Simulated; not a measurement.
# Mn3AlN: magnetic states, part 2 of 2

Aim, for Mn3AlN: find which magnetic order is lowest.

DFT PBE, scalar-relativistic, plane waves, PAW for the base; runs at other levels say so in their headings and inputs.

### 5 Magnetic start with r2SCAN: antiferromagnetic, doubled cell, propagation vector (1/2, 1/2, 1/2)

File input.yaml:

```yaml
crystal:
  lattice:
    - [3.76964, 0.0, 3.76964]
    - [0.0, 3.76964, 3.76964]
    - [0.0, 0.0, 7.53928]
  atoms:
    - { symbol: Mn, position: [0.5, 0.0, 0.75], spin: 4.0 }
    - { symbol: Mn, position: [0.0, 0.5, 0.75], spin: 4.0 }
    - { symbol: Mn, position: [0.0, 0.0, 0.25], spin: 4.0 }
    - { symbol: Al, position: [0.5, 0.5, 0.75] }
    - { symbol: "N", position: [0.0, 0.0, 0.0] }
    - { symbol: Mn, position: [0.5, 0.0, 0.25], spin: -4.0 }
    - { symbol: Mn, position: [0.0, 0.5, 0.25], spin: -4.0 }
    - { symbol: Mn, position: [0.0, 0.0, 0.75], spin: -4.0 }
    - { symbol: Al, position: [0.5, 0.5, 0.25] }
    - { symbol: "N", position: [0.0, 0.0, 0.5] }
basis:
  ecutwfc: 500
kpoints:
  mp_grid: { grid: [10, 10, 5] }
hamiltonian:
  xc: r2scan
scf:
  occupations: { method: gaussian, width: 0.1 }
  lower_state_search: "off"
output:
  forces: true
  stress: true
  eigenvalues: true
  populations: true
magnetization:
  spin_polarized: true
```

The run is started by

```console
> dft run input.yaml --threads 1 --pin off --max-ram 2560MiB --backend cpu --events-out ev --progress --plain --runs-dir out
```

What it wrote:

```text
Warning: RAYON_NUM_THREADS=1 ignored (pool sized by the plan → 1); use --threads N
Engine: dft, aarch64-unknown-linux-gnu
Pseudopotentials: kind: paw
Pseudopotential: Mn, paw, valence charge 15, recommended cutoff 500 eV (meta_gga), Mn.paw
Pseudopotential: Al, paw, valence charge 3, recommended cutoff 500 eV (meta_gga), Al.paw
Pseudopotential: N, paw, valence charge 5, recommended cutoff 500 eV (meta_gga), N.paw
Functional definition: r2SCAN
  parameter k0 = 0.174
  parameter k1 = 0.065
  parameter a1 = 4.9479
  exchange = r2scan_x(k0 = k0, k1 = k1, a1 = a1)
  correlation = r2scan_c
Crystal: 10 atoms, lattice volume = 107.135 Å³
Basis set: ecut = 500 eV, 2733 PW (Γ), exchange–correlation on 160×160×240 points (64 copies of the dense FFT grid, shifted against one another)
Bands: 78, of which v1, the nominal top of the filled ones, is band 53 counted from 1 (52 counted from 0)
Symmetry: 12 space group operations
Space group: R-3m (ITA 166), of the structure as read, at distance tolerance 4.7e-5 Å
Magnetic group: BNS 166.102 (UNI 1332), of the structure as read, at distance tolerance 4.7e-5 Å
k-points: 58 of 500
Non-local potential: Mn, projectors of the file, l = 0: 3, l = 1: 2, l = 2: 3, l = 3: 1
Non-local potential: Al, projectors of the file, l = 0: 2, l = 1: 2, l = 2: 1
Non-local potential: N, projectors of the file, l = 0: 2, l = 1: 2, l = 2: 1
PAW form: soft (Blöchl's): semilocal exchange-correlation on the pseudo side does not see the compensation charge
PAW frozen core: Mn, regenerated for the run's functional (the file was generated under x = pbe(κ = 0.804, μ = 0.2195149727645171), c = pbe(β = 0.06672455060314922))
PAW frozen core: Al, regenerated for the run's functional (the file was generated under x = pbe(κ = 0.804, μ = 0.2195149727645171), c = pbe(β = 0.06672455060314922))
PAW frozen core: N, regenerated for the run's functional (the file was generated under x = pbe(κ = 0.804, μ = 0.2195149727645171), c = pbe(β = 0.06672455060314922))
PAW one-centre angular grid: Mn, 590 points (default); XC on 160 Gauss nodes
PAW one-centre angular grid: Al, 302 points (default); XC on 160 Gauss nodes
PAW one-centre angular grid: N, 302 points (default); XC on 160 Gauss nodes
Initial density: superposition of atomic densities (chi_scale 0.1, normalization cell, long waves kept (reshape's long-wave potential 0.01 eV rms))
Starting moments: Σ|m| = 24 μB on 6 of 10 sites
Starting magnetic order: antiferromagnet; a translation exchanges its spin sublattices: spin-degenerate at every k-point
Initial wavefunctions: pseudopotential atomic-orbital guess
Functional: x = r2scan, c = r2scan; τ floored in thin density (d = 2e-4 eV/Å³)
SCF iter   1: F=-25274.131292 eV  HF=-25275.753002 eV  |F-HF|=1.62e0  |Δ(HF+E_count)|=         —  Δρ=5.54e-2 (↑5.54e-2 ↓5.54e-2)  dr2=4.70e0  dr2_τ=2.03e-1  dr2_m=1.60e0  M=0.000 μB ∫|m|=19.643 μB  β_m=0.30  ethr=3.10e-3  ⟨swp⟩=5.0  Hψ=15855  notcnv=0  defer=80
Mixer restart at iter 1: flushing history
preconditioner: auto → Kerker (q_TF=auto, 2.723 Å⁻¹)  [metal: Δε(μ)=0.013 eV  Ē_g=9.840 eV  σ=0.100 eV  W_gap=0.07  n_scr=26 (ndim 8)  ℏωp=27.3 eV  f_vac=0.000  D(μ)=6.42/eV (n_scr^D=58)]
spin=Collinear: Kerker preconditioning applied to the charge; magnetization (m = ρ↑ − ρ↓) channel mixes plain (no charge-response kernel on spin).
spin-set hold released at iteration 1 (the charge has settled, or the pull on large starting moments outlasts its swing): the magnetisation degrees of freedom join the quasi-Newton model from the next iteration; the mixer history was flushed
SCF iter   2: F=-25276.723427 eV  HF=-25276.525042 eV  |F-HF|=1.98e-1  |Δ(HF+E_count)|=   7.72e-1  Δρ=4.03e-2 (↑4.03e-2 ↓4.03e-2)  dr2=1.12e0  dr2_τ=3.88e-2  dr2_m=1.28e0  M=0.000 μB ∫|m|=19.315 μB  β_m=0.30  ethr=3.10e-3  ⟨swp⟩=3.0  Hψ=7593  notcnv=0  defer=991  κ⁻¹=1.0e0(r=1)
SCF iter   3: F=-25277.333215 eV  HF=-25277.118479 eV  |F-HF|=2.15e-1  |Δ(HF+E_count)|=   5.93e-1  Δρ=2.86e-2 (↑2.86e-2 ↓2.86e-2)  dr2=2.66e-1  dr2_τ=1.35e-2  dr2_m=7.24e-1  M=0.000 μB ∫|m|=18.801 μB  β_m=0.30  ethr=1.05e-3  ⟨swp⟩=2.8  Hψ=5824  notcnv=0  defer=991  κ⁻¹=4.9e-2(r=2)
SCF iter   4: F=-25277.529009 eV  HF=-25277.523344 eV  |F-HF|=5.66e-3  |Δ(HF+E_count)|=   4.05e-1  Δρ=1.23e-2 (↑1.23e-2 ↓1.23e-2)  dr2=7.28e-2  dr2_τ=2.50e-3  dr2_m=1.28e-1  M=0.000 μB ∫|m|=17.984 μB  β_m=0.30  ethr=2.51e-4  ⟨swp⟩=2.2  Hψ=7877  notcnv=0  defer=989  κ⁻¹=6.3e-3(r=3)
SCF iter   5: F=-25277.565934 eV  HF=-25277.567241 eV  |F-HF|=1.31e-3  |Δ(HF+E_count)|=   4.39e-2  Δρ=4.63e-3 (↑4.63e-3 ↓4.63e-3)  dr2=2.12e-2  dr2_τ=4.26e-4  dr2_m=1.41e-2  M=0.000 μB ∫|m|=17.477 μB  β_m=0.30  ethr=6.87e-5  ⟨swp⟩=2.1  Hψ=6701  notcnv=0  defer=986  κ⁻¹=2.0e-3(r=4)
SCF iter   6: F=-25277.576799 eV  HF=-25277.571889 eV  |F-HF|=4.91e-3  |Δ(HF+E_count)|=   4.65e-3  Δρ=2.28e-3 (↑2.28e-3 ↓2.28e-3)  dr2=3.00e-3  dr2_τ=1.20e-4  dr2_m=3.16e-3  M=0.000 μB ∫|m|=17.274 μB  β_m=0.30  ethr=2.00e-5  ⟨swp⟩=2.0  Hψ=5973  notcnv=0  defer=986  κ⁻¹=3.8e-4(r=5)
SCF iter   7: F=-25277.579977 eV  HF=-25277.577600 eV  |F-HF|=2.38e-3  |Δ(HF+E_count)|=   5.71e-3  Δρ=1.30e-3 (↑1.30e-3 ↓1.30e-3)  dr2=7.73e-4  dr2_τ=3.55e-5  dr2_m=1.19e-3  M=0.000 μB ∫|m|=17.186 μB  β_m=0.30  ethr=2.83e-6  ⟨swp⟩=2.0  Hψ=6878  notcnv=0  defer=986  κ⁻¹=2.0e-4(r=6)
SCF iter   8: F=-25277.582034 eV  HF=-25277.581720 eV  |F-HF|=3.15e-4  |Δ(HF+E_count)|=   4.12e-3  Δρ=6.64e-4 (↑6.64e-4 ↓6.64e-4)  dr2=3.46e-4  dr2_τ=9.03e-6  dr2_m=2.99e-4  M=0.000 μB ∫|m|=17.065 μB  β_m=0.30  ethr=7.30e-7  ⟨swp⟩=2.3  Hψ=6932  notcnv=0  defer=986  κ⁻¹=3.1e-6(r=7)
SCF iter   9: F=-25277.582518 eV  HF=-25277.582430 eV  |F-HF|=8.89e-5  |Δ(HF+E_count)|=   7.10e-4  Δρ=3.63e-4 (↑3.63e-4 ↓3.63e-4)  dr2=1.32e-4  dr2_τ=3.26e-6  dr2_m=8.85e-5  M=0.000 μB ∫|m|=17.009 μB  β_m=0.30  ethr=3.26e-7  ⟨swp⟩=2.0  Hψ=7067  notcnv=0  defer=985  κ⁻¹=1.8e-6(r=8)
SCF iter  10: F=-25277.582723 eV  HF=-25277.582697 eV  |F-HF|=2.58e-5  |Δ(HF+E_count)|=   2.67e-4  Δρ=2.56e-4 (↑2.56e-4 ↓2.56e-4)  dr2=1.20e-4  dr2_τ=9.12e-7  dr2_m=2.19e-5  M=0.000 μB ∫|m|=16.967 μB  β_m=0.30  ethr=1.24e-7  ⟨swp⟩=2.1  Hψ=7045  notcnv=0  defer=985  κ⁻¹=8.1e-7(r=8)
SCF iter  11: F=-25277.582732 eV  HF=-25277.582754 eV  |F-HF|=2.23e-5  |Δ(HF+E_count)|=   5.74e-5  Δρ=1.46e-4 (↑1.46e-4 ↓1.46e-4)  dr2=3.24e-5  dr2_τ=2.64e-7  dr2_m=1.17e-5  M=0.000 μB ∫|m|=16.967 μB  β_m=0.30  ethr=1.13e-7  ⟨swp⟩=2.0  Hψ=6907  notcnv=0  defer=985  κ⁻¹=1.2e-6(r=8)
SCF iter  12: F=-25277.582916 eV  HF=-25277.582916 eV  |F-HF|=4.27e-7  |Δ(HF+E_count)|=   1.62e-4  Δρ=6.13e-5 (↑6.13e-5 ↓6.13e-5)  dr2=3.19e-6  dr2_τ=8.87e-8  dr2_m=2.83e-6  M=0.000 μB ∫|m|=16.962 μB  β_m=0.30  ethr=3.06e-8  ⟨swp⟩=2.2  Hψ=6564  notcnv=0  defer=985  κ⁻¹=1.4e-6(r=8)
SCF iter  13: F=-25277.582924 eV  HF=-25277.582923 eV  |F-HF|=2.15e-7  |Δ(HF+E_count)|=   7.22e-6  Δρ=1.67e-5 (↑1.67e-5 ↓1.67e-5)  dr2=2.72e-7  dr2_τ=5.63e-9  dr2_m=1.48e-7  M=0.000 μB ∫|m|=16.952 μB  β_m=0.30  ethr=3.01e-9  ⟨swp⟩=2.3  Hψ=6695  notcnv=0  defer=985  κ⁻¹=8.0e-7(r=8)
SCF iter  14: F=-25277.582924 eV  HF=-25277.582924 eV  |F-HF|=1.03e-7  |Δ(HF+E_count)|=   3.40e-7  Δρ=1.25e-5 (↑1.25e-5 ↓1.25e-5)  dr2=3.48e-7  dr2_τ=3.66e-9  dr2_m=4.69e-8  M=0.000 μB ∫|m|=16.952 μB  β_m=0.30  ethr=9.43e-11  ⟨swp⟩=10.6  Hψ=23563  notcnv=0  κ⁻¹=3.2e-6(r=8)
SCF iter  15: F=-25277.582924 eV  HF=-25277.582924 eV  |F-HF|=8.54e-8  |Δ(HF+E_count)|=   1.31e-7  Δρ=1.12e-5 (↑1.12e-5 ↓1.12e-5)  dr2=2.58e-7  dr2_τ=2.44e-9  dr2_m=2.55e-8  M=0.000 μB ∫|m|=16.952 μB  β_m=0.30  ethr=2.57e-10  ⟨swp⟩=2.0  Hψ=6558  notcnv=0  κ⁻¹=4.8e-6(r=8)
SCF iter  16: F=-25277.582924 eV  HF=-25277.582924 eV  |F-HF|=1.57e-8  |Δ(HF+E_count)|=   1.53e-7  Δρ=1.64e-6 (↑1.64e-6 ↓1.64e-6)  dr2=3.36e-9  dr2_τ=1.09e-10  dr2_m=5.19e-10  M=0.000 μB ∫|m|=16.952 μB  ethr=9.43e-11  ⟨swp⟩=3.9  Hψ=15488  notcnv=0
SCF 1 converged in 16 iterations: F = -25277.582924 eV  dr2 = 3.36e-9
this state was not tested for a lower state beside it, because the mixer in use, unlike msr1, does not test its closes by its own steps (another_mixer; see scf.mixing.algorithm and scf.lower_state_search)
SCF converged after 16 iterations
Magnetization: 0.0000 μB (53.0000 up, 53.0000 down)
Absolute magnetization: 16.9536 μB (∫|ρ↑−ρ↓|, with the PAW one-centre terms)
Spin contamination: 7.5120 ħ² per cell (⟨S²⟩ above its minimum at these occupations)
Per-site moments (μB) at R_I (Å): [(2.322109000115754, 0.77748825), (2.3221090001157547, 0.77748825), (2.322109000115755, 0.77748825), (0.003683938029044275, 1.0995344277357233), (-8.566793539549762e-17, 0.7774882499999998), (-2.322109000115754, 0.77748825), (-2.3221090001157547, 0.77748825), (-2.3221090001157543, 0.7774882499999998), (-0.003683938029044275, 1.0995344277357233), (6.076349686752258e-17, 0.77748825)]
Free energy (F): -25277.582924 eV
Harris-Foulkes:  -25277.582924 eV  (|F-HF|=1.57e-8)
Internal energy: -25277.547160 eV  (E = F + TS)
E sigma→0 (E₀):  -25277.565042 eV
Entropy (-TS):   -0.035764 eV (-3.576 meV/atom)
Fermi energy:    16.456720 eV
--- Per-component energies (eV) ---
  E_band       = -1308.692399
  E_kinetic    = 2172.340368
  E_local      = -13114.781629  (includes V_loc(G=0)·N_el)
  E_nonlocal   = 1580.951819
  E_hartree    = 5568.383391
  E_xc         = -861.697007
  E_vxc        = -1216.796212  (∫ρ·V_xc dr)
  E_paw        = -9075.005170  (= ΣΔE_a)
  E_vpaw       = -1946.789562  (= ΣTr[D̂ρ^β])
  E_aug_tail   = 0.000014  (compensation charges beyond the density's cutoff)
  E_vtau       = 79.618466  (kinetic-family band-sum trace: ∫τ·v_τ [+ j·A + Jᵃ·Aᵃ] dr)
  E_ewald      = -11545.861342
  E_core_change = -1.877604  (= ΣΔE_core)
  E_smearing   = -0.035764  (= −TS)
  E_closure    = -0.000000  (closes the sum)
  Σ components = -25277.582924   (vs F -25277.582924, Δ=0.00e0)
--- Forces (eV/Å), atoms counted from 1 ---
  atom   1  Mn    -0.00000000     0.00000000     0.00000000
  atom   2  Mn     0.00000000     0.00000000     0.00000000
  atom   3  Mn     0.00000000    -0.00000000     0.00000000
  atom   4  Al    -0.00000000     0.00000000     0.00000000
  atom   5  N     -0.00000000    -0.00000000    -0.00000000
  atom   6  Mn    -0.00000000    -0.00000000     0.00000000
  atom   7  Mn     0.00000000     0.00000000     0.00000000
  atom   8  Mn     0.00000000    -0.00000000     0.00000000
  atom   9  Al     0.00000000     0.00000000    -0.00000000
  atom  10  N      0.00000000     0.00000000     0.00000000
  max |Σ_I F_I| component: 3.53e-28 eV/Å
--- Stress (GPa, compression-positive) ---
       18.541818       3.140588       3.140588
        3.140588      18.541818       3.140588
        3.140588       3.140588      18.541818
  P = ⅓ Tr σ = 18.5418 GPa (185.418 kbar)
--- Band table (eV; the first three rows and the last of 116) ---
  k-point 0 ↑: bands = ["-67.5992", "-67.5655", "-67.5655", "-63.8050", "-63.7662", "-63.7662", "-35.2845", "-35.1889", "-35.1837", "-35.1837", "-35.1071", "-35.1071", "-34.9714", "-34.9433", "-34.9433", "-31.8307", "-31.6184", "-31.6184", "-31.2357", "-31.2259", "-31.2259", "-31.0902", "-31.0664", "-31.0664", "-2.5425", "-0.5002", "7.2591", "7.5723", "7.5723", "7.6878", "10.1224", "10.9681", "10.9681", "11.0321", "12.4704", "12.4704", "12.6092", "12.6092", "12.7440", "13.7378", "13.7378", "13.7713", "13.9719", "13.9719", "14.1211", "14.5222", "14.5222", "14.6181", "15.6322", "15.6322", "15.7378", "15.8301", "16.2393", "16.2393", "17.5302", "17.5302", "17.8079", "17.8079", "18.6885", "18.6885", "18.7355", "18.7355", "18.7770", "18.8619", "19.5141", "19.5213", "20.3902", "20.3902", "20.6473", "20.7561", "23.5353", "23.5353", "25.6476", "25.7079", "25.7079", "27.0105", "27.9457", "29.4557"]
  k-point 1 ↑: bands = ["-67.5964", "-67.5684", "-67.5655", "-63.8018", "-63.7695", "-63.7662", "-35.2678", "-35.1879", "-35.1823", "-35.1797", "-35.1040", "-35.0937", "-34.9812", "-34.9677", "-34.9473", "-31.8113", "-31.6331", "-31.6178", "-31.2306", "-31.2196", "-31.2138", "-31.1016", "-31.0856", "-31.0695", "-2.3720", "-0.7301", "7.4713", "7.7986", "7.8038", "7.9057", "10.1178", "10.4303", "10.4841", "10.6878", "12.5040", "12.5322", "12.6599", "12.8229", "12.8406", "12.9699", "13.3356", "13.4327", "14.0986", "14.1392", "14.3331", "14.4951", "14.5750", "15.0258", "15.6277", "15.7294", "15.8627", "15.9949", "16.0123", "16.2498", "17.2577", "17.6354", "17.7801", "18.0273", "18.5922", "18.6870", "18.8019", "18.8770", "19.2636", "19.2872", "19.6426", "19.6769", "20.2387", "20.3562", "20.9326", "21.2707", "23.8399", "23.9370", "24.3842", "25.2420", "25.2896", "27.1704", "27.2193", "28.6307"]
  k-point 2 ↑: bands = ["-67.5898", "-67.5749", "-67.5655", "-63.7943", "-63.7770", "-63.7662", "-35.2376", "-35.1984", "-35.1803", "-35.1578", "-35.0851", "-35.0581", "-35.0276", "-35.0140", "-34.9507", "-31.7682", "-31.6684", "-31.6169", "-31.2307", "-31.1867", "-31.1820", "-31.1349", "-31.1310", "-31.0721", "-1.9072", "-1.2861", "7.9751", "8.1940", "8.4398", "8.5172", "9.4109", "9.4586", "9.9550", "10.2324", "12.1962", "12.5662", "12.6232", "12.6654", "12.8859", "13.1408", "13.2827", "13.3228", "13.8665", "14.0919", "14.2358", "14.5847", "14.6095", "15.1391", "15.3528", "15.5485", "16.0971", "16.2681", "16.2753", "16.5137", "16.6611", "17.5632", "17.9515", "18.6700", "18.6880", "18.8077", "18.8867", "19.0330", "19.6029", "19.6319", "19.8314", "20.0324", "20.2284", "20.4875", "21.5544", "22.6261", "23.3100", "24.4486", "24.4803", "24.6965", "24.7493", "25.8142", "25.8312", "25.9264"]
  k-point 57 ↓: bands = ["-67.5984", "-67.5662", "-67.5655", "-63.8044", "-63.7671", "-63.7662", "-35.2734", "-35.1855", "-35.1811", "-35.1801", "-35.1048", "-35.1020", "-34.9733", "-34.9495", "-34.9445", "-31.8354", "-31.6271", "-31.6225", "-31.2362", "-31.2269", "-31.2247", "-31.0936", "-31.0725", "-31.0684", "-1.7017", "-1.4937", "8.0231", "8.1344", "8.4694", "8.8650", "9.2647", "9.3801", "9.7653", "10.4607", "11.9657", "12.1295", "12.2326", "12.8312", "12.8639", "13.4406", "13.6140", "13.6243", "13.9875", "14.1772", "14.1874", "14.3195", "14.5973", "14.6398", "15.4464", "15.4826", "15.8727", "16.3653", "16.6345", "16.9109", "17.1323", "17.2068", "18.0933", "18.1704", "18.2260", "18.2617", "19.0198", "19.0356", "19.5500", "19.8841", "19.9635", "20.2753", "20.8561", "21.1908", "21.2476", "22.5915", "23.6008", "24.0260", "24.1804", "24.6587", "24.7374", "25.4193", "25.8854", "26.3886"]
--- Löwdin populations: 10 sites ---
  site symbol       q [e]    m [muB]
     0     Mn     14.3819     2.7779
     1     Mn     14.3819     2.7779
     2     Mn     14.3819     2.7779
     3     Al      3.7499     0.0036
     4      N      5.7374    -0.0000
     5     Mn     14.3819    -2.7779
     6     Mn     14.3819    -2.7779
     7     Mn     14.3819    -2.7779
     8     Al      3.7499    -0.0036
     9      N      5.7374    -0.0000
  spilling = 0.006927 (of n_electrons = 106.000000)
```

Run time: 1.9 min. Hardware: 1 thread of Arm Neoverse V2, shared host; peak memory 1.3 GiB.

Result: -2527.7565 eV/atom at zero smearing, pressure 18.54 GPa and no gap on the mesh. Site moments in spheres: Mn +2.32 (×3), Mn -2.32 (×3) μB; cell moment 0.00 μB. The log warns that the state wasn't tested for a lower one.

### 6 The magnetic starts in order of energy with r2SCAN

All runs keep the base geometry. A propagation vector, in units of the reciprocal vectors, doubles the cell. Energies are extrapolated to zero smearing. Site moments are spin moments in atom-centred spheres that scale with the neighbour distance.

| start | ends | energy above the lowest (meV/atom) | site moments (μB) | gap on the mesh (eV) | pressure (GPa) | CPU time |
| --- | --- | --- | --- | --- | --- | --- |
| antiferromagnetic, doubled cell, propagation vector (1/2, 1/2, 1/2) | antiferromagnetic | 0.00 | Mn +2.32 (×3), Mn -2.32 (×3) | metal | 18.5 | 1.9 min |
| ferromagnetic | ferromagnetic | 30.6 | Mn +2.51 (×3), Al -0.19, N -0.05 | metal | 22.9 | 49 s |
| no spin | non-magnetic (imposed) | 278 | none | metal | -9.5 | 12 s |

### 7 Outcome

The summary covers parts 1 to 2.

| quantity | value |
| --- | --- |
| lowest state with r2SCAN | antiferromagnetic; moments Mn +2.32 (×3), Mn -2.32 (×3) μB; metal |

The lowest state with r2SCAN is antiferromagnetic, with site moments Mn +2.32 (×3), Mn -2.32 (×3) μB; the best ferromagnetic state lies 30.6 meV/atom higher. The states are those that the runs reached from these starts; a lower one can exist. The magnetic state reached may not be the lowest one. 
